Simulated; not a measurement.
# KCo2As2: the cell at several levels of theory, part 2 of 2

Plane waves. Earlier steps stand in the parts before.

**3. r2SCAN: cell and atoms**

Start: the result of step 2.

Input file input.yaml:

```yaml
crystal:
  lattice:
    - [-1.8899232768, 1.8899232768, 6.8797077796]
    - [1.8899232768, -1.8899232768, 6.8797077796]
    - [1.8899232768, 1.8899232768, -6.8797077796]
  atoms:
    - { symbol: K, position: [0.0, 0.0, 0.0] }
    - { symbol: Co, position: [0.75, 0.25, 0.5] }
    - { symbol: Co, position: [0.25, 0.75, 0.5] }
    - { symbol: As, position: [0.3467664296, 0.3467664296, 0.0] }
    - { symbol: As, position: [0.6532335704, 0.6532335704, 0.0] }
kpoints:
  mp_grid: { grid: [8, 8, 8] }
hamiltonian:
  xc: r2scan
scf:
  occupations: { method: fermi_dirac, width: 0.02 }
relax:
  f_tol: 0.005
  cell: {}
```

Launch:

```sh
$ dft run input.yaml --threads 4 --pin off --max-ram 9216MiB --backend cpu --events-out ev --progress --plain --runs-dir out
```

Standard output:

```text
Warning: RAYON_NUM_THREADS=4 ignored (pool sized by the plan → 4); use --threads N
basis.fft_grid_basis auto: the FFT boxes are laid along the combinations [[1, 0, 1], [0, 1, 1], [0, 0, 1]] of the cell's own vectors, 3.780, 3.780 and 7.381 Å long. The dense box has 30×30×54 points. Along the cell's own vectors, as sized, it would have 54×54×54, 3.24 times as many. Of the 16 symmetry operations that the crystal satisfies within crystal.symmetry.tolerance (time reversal apart; of a slab, those that keep its plane) the dense box along the cell's own vectors carries 16, and the one as laid loses 12 of those. basis.fft_grid_basis: typed keeps the cell's own vectors: state it where this run's energies or levels are differenced outside the engine with another run's, or held beside a run that keeps those vectors.
Engine: dft, x86_64-unknown-linux-gnu
Pseudopotentials: kind: paw
Pseudopotential: K, paw, valence charge 9, recommended cutoff 500 eV (meta_gga), K.paw
Pseudopotential: Co, paw, valence charge 17, recommended cutoff 500 eV (meta_gga), Co.paw
Pseudopotential: As, paw, valence charge 15, recommended cutoff 500 eV (meta_gga), As.paw
Functional definition: r2SCAN
  parameter k0 = 0.174
  parameter k1 = 0.065
  parameter a1 = 4.9479
  exchange = r2scan_x(k0 = k0, k1 = k1, a1 = a1)
  correlation = r2scan_c
Crystal: 5 atoms, lattice volume = 98.292 Å³
Basis set: ecut = 500 eV, 2517 PW (Γ), FFT grids on a1+a3, a2+a3, a3, exchange–correlation on 120×120×216 points (64 copies of the dense FFT grid, shifted against one another)
Bands: 44, of which v1, the nominal top of the filled ones, is band 37 counted from 1 (36 counted from 0)
Symmetry: 16 space group operations
Space group: I4/mmm (ITA 139), of the structure as read, at distance tolerance 4.6e-5 Å
k-points: 59 of 512
Non-local potential: K, projectors of the file, l = 0: 3, l = 1: 2, l = 2: 2
Non-local potential: Co, projectors of the file, l = 0: 3, l = 1: 2, l = 2: 3, l = 3: 1
Non-local potential: As, projectors of the file, l = 0: 2, l = 1: 2, l = 2: 3, l = 3: 1
PAW form: soft (Blöchl's): semilocal exchange-correlation on the pseudo side does not see the compensation charge
PAW frozen core: K, regenerated for the run's functional (the file was generated under x = pbe(κ = 0.804, μ = 0.2195149727645171), c = pbe(β = 0.06672455060314922))
PAW frozen core: Co, regenerated for the run's functional (the file was generated under x = pbe(κ = 0.804, μ = 0.2195149727645171), c = pbe(β = 0.06672455060314922))
PAW frozen core: As, regenerated for the run's functional (the file was generated under x = pbe(κ = 0.804, μ = 0.2195149727645171), c = pbe(β = 0.06672455060314922))
PAW one-centre angular grid: K, 302 points (default); XC on 160 Gauss nodes
PAW one-centre angular grid: Co, 590 points (default); XC on 160 Gauss nodes
PAW one-centre angular grid: As, 590 points (default); XC on 160 Gauss nodes
Initial density: superposition of atomic densities (neutral atoms: chi_scale 0, normalization atom), corrected by the library's trained network
Initial wavefunctions: pseudopotential atomic-orbital guess
Functional: x = r2scan, c = r2scan; τ floored in thin density (d = 2e-4 eV/Å³)
SCF iter   1: F=—  HF=-21536.474022 eV  |F-HF|=—  |Δ(HF+E_count)|=         —  Δρ=7.77e-3  dr2=4.07e-2  dr2_τ=7.50e-2  ethr=1.77e-3  ⟨swp⟩=7.3  Hψ=10232  notcnv=0  defer=1
preconditioner: auto → LDOS  [metal: Δε(μ)=0.026 eV  Ē_g=9.194 eV  σ=0.020 eV  W_gap=0.30  n_scr=32 (ndim 8)  ℏωp=22.2 eV  f_vac=0.070  D(μ)=2.42/eV (n_scr^D=12)  β→1.0]
SCF iter   2: F=—  HF=-21536.597211 eV  |F-HF|=—  |Δ(HF+E_count)|=   1.23e-1  Δρ=7.15e-3  dr2=4.72e-2  dr2_τ=1.07e-3  ethr=5.58e-5  ⟨swp⟩=3.0  Hψ=5839  notcnv=0  defer=111
SCF iter   3: F=—  HF=-21536.590726 eV  |F-HF|=—  |Δ(HF+E_count)|=   6.49e-3  Δρ=3.89e-3  dr2=8.82e-3  dr2_τ=2.10e-4  ethr=5.58e-5  ⟨swp⟩=2.3  Hψ=4523  notcnv=0  defer=111
SCF iter   4: F=—  HF=-21536.589643 eV  |F-HF|=—  |Δ(HF+E_count)|=   1.08e-3  Δρ=1.22e-3  dr2=9.18e-4  dr2_τ=1.75e-5  ethr=1.21e-5  ⟨swp⟩=2.2  Hψ=3634  notcnv=0  defer=111
SCF iter   5: F=—  HF=-21536.589420 eV  |F-HF|=—  |Δ(HF+E_count)|=   2.23e-4  Δρ=2.09e-4  dr2=5.19e-5  dr2_τ=9.18e-6  ethr=1.26e-6  ⟨swp⟩=2.9  Hψ=4589  notcnv=0  defer=111
SCF iter   6: F=—  HF=-21536.589441 eV  |F-HF|=—  |Δ(HF+E_count)|=   2.18e-5  Δρ=6.58e-5  dr2=4.77e-6  dr2_τ=1.26e-7  ethr=7.11e-8  ⟨swp⟩=2.1  Hψ=3449  notcnv=0  defer=111
SCF iter   7: F=—  HF=-21536.589441 eV  |F-HF|=—  |Δ(HF+E_count)|=   8.32e-8  Δρ=1.56e-5  dr2=2.59e-7  dr2_τ=7.59e-9  ethr=6.54e-9  ⟨swp⟩=2.0  Hψ=4148  notcnv=0  defer=111
SCF iter   8: F=-21536.589442 eV  HF=-21536.589442 eV  |F-HF|=1.23e-9  |Δ(HF+E_count)|=   1.69e-7  Δρ=3.67e-6  dr2=8.57e-9  dr2_τ=7.53e-10  ethr=1.37e-10  ⟨swp⟩=5.0  Hψ=9126  notcnv=0
SCF 1 converged in 8 iterations: F = -21536.589442 eV  dr2 = 8.57e-9
relax step   1: F+E_penalty+E_count = -21536.58944160 eV  Δ(F+E_penalty+E_count) = +0.000e0 eV  max|allowed force component| = 4.487e-1 eV/Å  Δτ_max = 0.0000 Å  P = -2.765 GPa  Ω = 98.292 Å³  (8 SCF iters, dr2 threshold 1.00e-7 eV, accepted)
Crystal: 5 atoms, lattice volume = 96.526 Å³
Basis set: ecut = 500 eV, 2477 PW (Γ), FFT grids on a1+a3, a2+a3, a3, exchange–correlation on 120×120×216 points (64 copies of the dense FFT grid, shifted against one another)
Initial density: handed on by an earlier stage of this run
Initial wavefunctions: those handed on with the density
iter 1 solved again at ethr=3.52e-6 eV; its pass at ethr=3.10e-3 eV (dr2=2.57e-3 eV) is discarded
SCF iter   1: F=—  HF=-21536.594179 eV  |F-HF|=—  |Δ(HF+E_count)|=         —  Δρ=1.11e-3  dr2=2.48e-3  dr2_τ=2.54e-2  ethr=3.52e-6  ⟨swp⟩=2.5  Hψ=11927  notcnv=0
preconditioner: auto → LDOS  [metal: Δε(μ)=0.027 eV  Ē_g=9.277 eV  σ=0.020 eV  W_gap=0.30  n_scr=32 (ndim 8)  ℏωp=22.4 eV  f_vac=0.069  D(μ)=2.14/eV (n_scr^D=12)  β→1.0]
SCF iter   2: F=—  HF=-21536.614251 eV  |F-HF|=—  |Δ(HF+E_count)|=   2.01e-2  Δρ=2.44e-3  dr2=3.13e-3  dr2_τ=8.35e-5  ethr=3.39e-6  ⟨swp⟩=3.0  Hψ=5590  notcnv=0
SCF iter   3: F=—  HF=-21536.613563 eV  |F-HF|=—  |Δ(HF+E_count)|=   6.88e-4  Δρ=2.47e-4  dr2=6.83e-5  dr2_τ=2.75e-5  ethr=3.39e-6  ⟨swp⟩=2.0  Hψ=3762  notcnv=0
SCF iter   4: F=—  HF=-21536.613572 eV  |F-HF|=—  |Δ(HF+E_count)|=   9.24e-6  Δρ=3.34e-4  dr2=7.59e-5  dr2_τ=1.08e-6  ethr=9.35e-8  ⟨swp⟩=2.0  Hψ=4733  notcnv=0
SCF iter   5: F=—  HF=-21536.613572 eV  |F-HF|=—  |Δ(HF+E_count)|=   2.45e-7  Δρ=1.10e-4  dr2=2.04e-5  dr2_τ=3.18e-7  ethr=9.35e-8  ⟨swp⟩=2.0  Hψ=3226  notcnv=0
SCF iter   6: F=—  HF=-21536.613570 eV  |F-HF|=—  |Δ(HF+E_count)|=   1.95e-6  Δρ=2.49e-5  dr2=9.48e-7  dr2_τ=1.07e-8  ethr=2.80e-8  ⟨swp⟩=1.3  Hψ=2622  notcnv=0
SCF iter   7: F=-21536.613570 eV  HF=-21536.613570 eV  |F-HF|=2.41e-8  |Δ(HF+E_count)|=   4.23e-8  Δρ=1.02e-5  dr2=5.93e-8  dr2_τ=3.11e-9  ethr=6.85e-10  ⟨swp⟩=4.2  Hψ=8026  notcnv=0
SCF 2 converged in 7 iterations: F = -21536.613570 eV  dr2 = 5.93e-8
relax step   2: F+E_penalty+E_count = -21536.61356990 eV  Δ(F+E_penalty+E_count) = -2.413e-2 eV  max|allowed force component| = 1.807e-1 eV/Å  Δτ_max = 0.0035 Å  P = -1.050 GPa  Ω = 96.526 Å³  energy of the carried Pulay correction = +5.920e-4 eV  (7 SCF iters, dr2 threshold 5.00e-7 eV, accepted)
Crystal: 5 atoms, lattice volume = 95.551 Å³
Basis set: ecut = 500 eV, 2437 PW (Γ), FFT grids on a1+a3, a2+a3, a3, exchange–correlation on 120×120×216 points (64 copies of the dense FFT grid, shifted against one another)
iter 1 solved again at ethr=9.27e-7 eV; its pass at ethr=3.10e-3 eV (dr2=6.77e-4 eV) is discarded
SCF iter   1: F=—  HF=-21536.611376 eV  |F-HF|=—  |Δ(HF+E_count)|=         —  Δρ=7.24e-4  dr2=8.20e-4  dr2_τ=8.18e-3  ethr=9.27e-7  ⟨swp⟩=2.1  Hψ=11765  notcnv=0
preconditioner: auto → LDOS  [metal: Δε(μ)=0.027 eV  Ē_g=9.325 eV  σ=0.020 eV  W_gap=0.29  n_scr=32 (ndim 8)  ℏωp=22.5 eV  f_vac=0.067  D(μ)=2.03/eV (n_scr^D=12)  β→1.0]
SCF iter   2: F=—  HF=-21536.617800 eV  |F-HF|=—  |Δ(HF+E_count)|=   6.42e-3  Δρ=1.31e-3  dr2=8.64e-4  dr2_τ=2.51e-5  ethr=9.27e-7  ⟨swp⟩=2.8  Hψ=5614  notcnv=0
SCF iter   3: F=—  HF=-21536.617603 eV  |F-HF|=—  |Δ(HF+E_count)|=   1.98e-4  Δρ=2.44e-4  dr2=4.64e-5  dr2_τ=4.37e-6  ethr=9.27e-7  ⟨swp⟩=2.1  Hψ=4917  notcnv=0
SCF iter   4: F=—  HF=-21536.617618 eV  |F-HF|=—  |Δ(HF+E_count)|=   1.54e-5  Δρ=1.98e-4  dr2=2.58e-5  dr2_τ=3.63e-7  ethr=6.35e-8  ⟨swp⟩=2.0  Hψ=3456  notcnv=0
SCF iter   5: F=—  HF=-21536.617619 eV  |F-HF|=—  |Δ(HF+E_count)|=   1.03e-6  Δρ=1.60e-4  dr2=1.84e-5  dr2_τ=8.87e-7  ethr=3.53e-8  ⟨swp⟩=1.0  Hψ=2596  notcnv=0
SCF iter   6: F=—  HF=-21536.617617 eV  |F-HF|=—  |Δ(HF+E_count)|=   1.55e-6  Δρ=4.08e-5  dr2=2.07e-6  dr2_τ=1.11e-7  ethr=2.52e-8  ⟨swp⟩=1.6  Hψ=2684  notcnv=0
SCF iter   7: F=-21536.617617 eV  HF=-21536.617617 eV  |F-HF|=3.67e-8  |Δ(HF+E_count)|=   2.01e-7  Δρ=6.16e-6  dr2=6.84e-8  dr2_τ=1.91e-9  ethr=6.85e-10  ⟨swp⟩=3.1  Hψ=8454  notcnv=0
SCF 3 converged in 7 iterations: F = -21536.617617 eV  dr2 = 6.84e-8
relax step   3: F+E_penalty+E_count = -21536.61761718 eV  Δ(F+E_penalty+E_count) = -4.047e-3 eV  max|allowed force component| = 1.117e-2 eV/Å  Δτ_max = 0.0039 Å  P = +0.057 GPa  Ω = 95.551 Å³  energy of the carried Pulay correction = +9.232e-4 eV  (7 SCF iters, dr2 threshold 5.00e-7 eV, accepted)
Crystal: 5 atoms, lattice volume = 95.582 Å³
iter 1 solved again at ethr=1.69e-9 eV; its pass at ethr=3.10e-3 eV (dr2=1.23e-6 eV) is discarded
SCF iter   1: F=—  HF=-21536.617608 eV  |F-HF|=—  |Δ(HF+E_count)|=         —  Δρ=4.70e-5  dr2=1.39e-6  dr2_τ=1.92e-5  ethr=1.69e-9  ⟨swp⟩=3.0  Hψ=13194  notcnv=0
preconditioner: auto → LDOS  [metal: Δε(μ)=0.027 eV  Ē_g=9.312 eV  σ=0.020 eV  W_gap=0.29  n_scr=32 (ndim 8)  ℏωp=22.5 eV  f_vac=0.068  D(μ)=2.04/eV (n_scr^D=12)  β→1.0]
SCF iter   2: F=—  HF=-21536.617622 eV  |F-HF|=—  |Δ(HF+E_count)|=   1.42e-5  Δρ=6.41e-5  dr2=2.38e-6  dr2_τ=2.37e-8  ethr=1.69e-9  ⟨swp⟩=2.5  Hψ=4806  notcnv=0
SCF iter   3: F=—  HF=-21536.617622 eV  |F-HF|=—  |Δ(HF+E_count)|=   2.89e-7  Δρ=1.28e-5  dr2=1.03e-7  dr2_τ=3.22e-9  ethr=1.69e-9  ⟨swp⟩=2.0  Hψ=4537  notcnv=0
SCF iter   4: F=—  HF=-21536.617622 eV  |F-HF|=—  |Δ(HF+E_count)|=   1.37e-8  Δρ=1.74e-5  dr2=1.99e-7  dr2_τ=1.76e-9  ethr=1.41e-10  ⟨swp⟩=2.0  Hψ=4643  notcnv=0
SCF iter   5: F=—  HF=-21536.617622 eV  |F-HF|=—  |Δ(HF+E_count)|=   1.64e-8  Δρ=5.25e-6  dr2=2.19e-8  dr2_τ=7.73e-10  ethr=1.41e-10  ⟨swp⟩=2.0  Hψ=3137  notcnv=0
SCF iter   6: F=-21536.617622 eV  HF=-21536.617622 eV  |F-HF|=6.44e-10  |Δ(HF+E_count)|=   1.87e-9  Δρ=1.08e-6  dr2=6.86e-10  dr2_τ=3.91e-11  ethr=1.61e-11  ⟨swp⟩=4.1  Hψ=7840  notcnv=0
SCF 4 converged in 6 iterations: F = -21536.617622 eV  dr2 = 6.86e-10
relax step   4: F+E_penalty+E_count = -21536.61762162 eV  Δ(F+E_penalty+E_count) = -4.439e-6 eV  max|allowed force component| = 5.732e-4 eV/Å  Δτ_max = 0.0006 Å  P = -0.001 GPa  Ω = 95.582 Å³  energy of the carried Pulay correction = +9.126e-4 eV  (6 SCF iters, dr2 threshold 1.18e-8 eV, accepted)
Initial wavefunctions: pseudopotential atomic-orbital guess (no wavefunctions were taken with the density)
iter 1 solved again at ethr=5.48e-8 eV; its pass at ethr=3.10e-3 eV (dr2=4.00e-5 eV) is discarded
SCF iter   1: F=—  HF=-21536.616795 eV  |F-HF|=—  |Δ(HF+E_count)|=         —  Δρ=5.22e-5  dr2=6.42e-7  dr2_τ=1.33e-6  ethr=5.48e-8  ⟨swp⟩=3.9  Hψ=17686  notcnv=0
SCF iter   2: F=—  HF=-21536.616801 eV  |F-HF|=—  |Δ(HF+E_count)|=   6.42e-6  Δρ=2.12e-4  dr2=3.57e-5  dr2_τ=3.42e-7  ethr=8.80e-10  ⟨swp⟩=3.0  Hψ=5053  notcnv=0
SCF iter   3: F=—  HF=-21536.616798 eV  |F-HF|=—  |Δ(HF+E_count)|=   3.15e-6  Δρ=6.13e-5  dr2=2.20e-6  dr2_τ=5.68e-8  ethr=8.80e-10  ⟨swp⟩=3.0  Hψ=5079  notcnv=0
SCF iter   4: F=—  HF=-21536.616798 eV  |F-HF|=—  |Δ(HF+E_count)|=   2.23e-7  Δρ=5.79e-5  dr2=1.99e-6  dr2_τ=3.58e-8  ethr=8.80e-10  ⟨swp⟩=2.1  Hψ=4776  notcnv=0
SCF iter   5: F=—  HF=-21536.616797 eV  |F-HF|=—  |Δ(HF+E_count)|=   2.41e-7  Δρ=2.60e-5  dr2=4.00e-7  dr2_τ=3.52e-8  ethr=8.80e-10  ⟨swp⟩=2.0  Hψ=3290  notcnv=0
SCF iter   6: F=—  HF=-21536.616797 eV  |F-HF|=—  |Δ(HF+E_count)|=   5.11e-8  Δρ=6.09e-6  dr2=2.21e-8  dr2_τ=1.62e-9  ethr=5.48e-10  ⟨swp⟩=2.0  Hψ=2989  notcnv=0
SCF iter   7: F=—  HF=-21536.616797 eV  |F-HF|=—  |Δ(HF+E_count)|=   2.82e-9  Δρ=6.44e-7  dr2=2.59e-10  dr2_τ=1.03e-11  ethr=3.03e-11  ⟨swp⟩=2.0  Hψ=3096  notcnv=0
SCF iter   8: F=-21536.616797 eV  HF=-21536.616797 eV  |F-HF|=1.09e-11  |Δ(HF+E_count)|=  1.09e-11  Δρ=6.93e-8  dr2=3.74e-12  dr2_τ=7.99e-13  ethr=1.00e-12  ⟨swp⟩=3.6  Hψ=10247  notcnv=0
SCF 5 converged in 8 iterations: F = -21536.616797 eV  dr2 = 3.74e-12
relax step   5: F+E_penalty+E_count = -21536.61679727 eV  Δ(F+E_penalty+E_count) = +8.244e-4 eV  max|allowed force component| = 7.190e-4 eV/Å  Δτ_max = 0.0000 Å  P = -0.011 GPa  Ω = 95.582 Å³  stress off target by 1.91e-2 GPa  SCF on the basis re-selected at this cell (its energy is not comparable with the rows above)  (8 SCF iters)
basis re-selected at this cell: Δ(F+E_penalty+E_count) = +8.244e-4 eV, ΔP = -0.010 GPa vs the last step (what re-selecting the basis moved, of the pressure what is left beyond the Pulay correction that the steps carried, after the strain that the cell walked since its last selection, with what the two solves' SCF thresholds leave and, on support functions, any second-order correction that the steps lacked; it is no measure of the basis error at this ecutwfc). This SCF's stress stands 1.91e-2 GPa from its target on what of the cell is left free (relax.cell.stress_tol is 5.00e-2 GPa) and its largest allowed force component is 7.19e-4 eV/Å (relax.f_tol is 5.00e-3 eV/Å): within both
SCF converged after 8 iterations
Free energy (F): -21536.616797 eV
Harris-Foulkes:  -21536.616797 eV  (|F-HF|=1.09e-11)
Internal energy: -21536.613961 eV  (E = F + TS)
E sigma→0 (E₀):  -21536.615379 eV
Entropy (-TS):   -0.002836 eV (-0.567 meV/atom)
Fermi energy:    10.824414 eV
--- Per-component energies (eV) ---
  E_band       = -1331.928123
  E_kinetic    = 1376.951015
  E_local      = -15176.198383  (includes V_loc(G=0)·N_el)
  E_nonlocal   = -406.924855
  E_hartree    = 7127.188286
  E_xc         = -599.317792
  E_vxc        = -817.579505  (∫ρ·V_xc dr)
  E_paw        = -7537.265876  (= ΣΔE_a)
  E_vpaw       = -612.142551  (= ΣTr[D̂ρ^β])
  E_aug_tail   = 0.000057  (compensation charges beyond the density's cutoff)
  E_vtau       = 49.589354  (kinetic-family band-sum trace: ∫τ·v_τ [+ j·A + Jᵃ·Aᵃ] dr)
  E_ewald      = -6317.344999
  E_core_change = -3.701413  (= ΣΔE_core)
  E_smearing   = -0.002836  (= −TS)
  E_closure    = -0.000000  (closes the sum)
  Σ components = -21536.616797   (vs F -21536.616797, Δ=0.00e0)
--- Forces (eV/Å), atoms counted from 1 ---
  atom   1  K      0.00000000     0.00000000     0.00000000
  atom   2  Co     0.00000000     0.00000000     0.00000000
  atom   3  Co     0.00000000     0.00000000     0.00000000
  atom   4  As     0.00000000     0.00000000    -0.00071897
  atom   5  As     0.00000000     0.00000000     0.00071897
  max |Σ_I F_I| component: 6.51e-19 eV/Å
--- Stress (GPa, compression-positive) ---
       -0.006294       0.000000      -0.000000
        0.000000      -0.006294       0.000000
       -0.000000      -0.000000      -0.019079
  P = ⅓ Tr σ = -0.0106 GPa (-0.106 kbar)
--- Relaxed structure (4 steps of the walk, 4 accepted, 1 SCFs on fresh bases) ---
  F+E_penalty+E_count = -21536.61679727 eV   max|allowed force component| = 7.190e-4 eV/Å   (the final SCF, on the basis selected at the relaxed cell)
  cell:  # Å, volume = 95.5823 Å³
    - [-1.8713609719819382, 1.8713609719819382, 6.823420676329996]
    - [1.8713609719819382, -1.8713609719819382, 6.823420676329996]
    - [1.8713609719819382, 1.8713609719819382, -6.823420676329996]
  atoms:
    - { symbol: K, position: [-4.727826561327644e-21, -4.7278265613275275e-21, 6.552185393615182e-35] }
    - { symbol: Co, position: [0.75, 0.25000000000000006, 0.5] }
    - { symbol: Co, position: [0.25000000000000006, 0.75, 0.5] }
    - { symbol: As, position: [0.34626850659677305, 0.34626850659677305, 5.771841253490813e-35] }
    - { symbol: As, position: [0.6537314934032269, 0.6537314934032269, 7.491376018305031e-35] }
```

It took 21 s on 4 threads of AMD EPYC 9B14 (Zen 4), shared host; peak memory 0.87 GiB.

The path of the relaxation:

```csv
step,energy change (meV/atom),largest force (eV/Å),pressure (GPa),volume (Å³/atom)
1,0.0,0.4487,-2.77,19.658
2,-4.8,0.1807,-1.05,19.305
3,-5.6,0.0112,0.06,19.110
4,-5.6,0.0006,0.00,19.116
5,-5.5,0.0007,-0.01,19.116
```

Step 5 solves the same cell on a plane-wave basis chosen anew, so the energy can jump there without a move.

The table lists every geometry solved, with passes on a fresh basis, whose energies don't compare exactly with the rows above.

|  | before | after | change |
| --- | --- | --- | --- |
| a (Å) | 3.780 | 3.743 | -0.98 % |
| c (Å) | 13.759 | 13.647 | -0.82 % |
| volume (Å³/atom) | 19.658 | 19.116 | -2.76 % |
| shortest distance (Å) | 2.312 | 2.286 | -1.10 % |
| space group | I4/mmm | I4/mmm | same |

**4. The cells side by side**

What follows sums up all 2 parts.

| level | a (Å) | c (Å) | volume (Å³/atom) | space group | SCF geometries |
| --- | --- | --- | --- | --- | --- |
| PBE | 3.780 | 13.759 | 19.658 | I4/mmm | 5 |
| r2SCAN | 3.743 | 13.647 | 19.116 | I4/mmm | 5 |

What this shows: From the start to the first minimum the volume moved by +3.0 %. r2SCAN gives the smallest cell and PBE the largest; they differ by 2.8 % in volume, a mean of 0.9 % in length. A measured a is 3.8102 Å (295 K; powder; “Physical properties and electronic structure of single-crystal KCo2As2”, 2020, arxiv:2010.03447); the misses are PBE -0.8 %, r2SCAN -1.8 %. 3 values of this kind are on record (3.805 to 3.813 Å); this one was drawn at random. A measured c is 13.563 Å (295 K; powder; “Physical properties and electronic structure of single-crystal KCo2As2”, 2020, arxiv:2010.03447); the misses are PBE +1.4 %, r2SCAN +0.6 %. 3 values of this kind are on record (13.563 to 13.58 Å); this one was drawn at random. The calculation is for a static lattice, without the thermal expansion and zero-point motion that a measured cell holds.
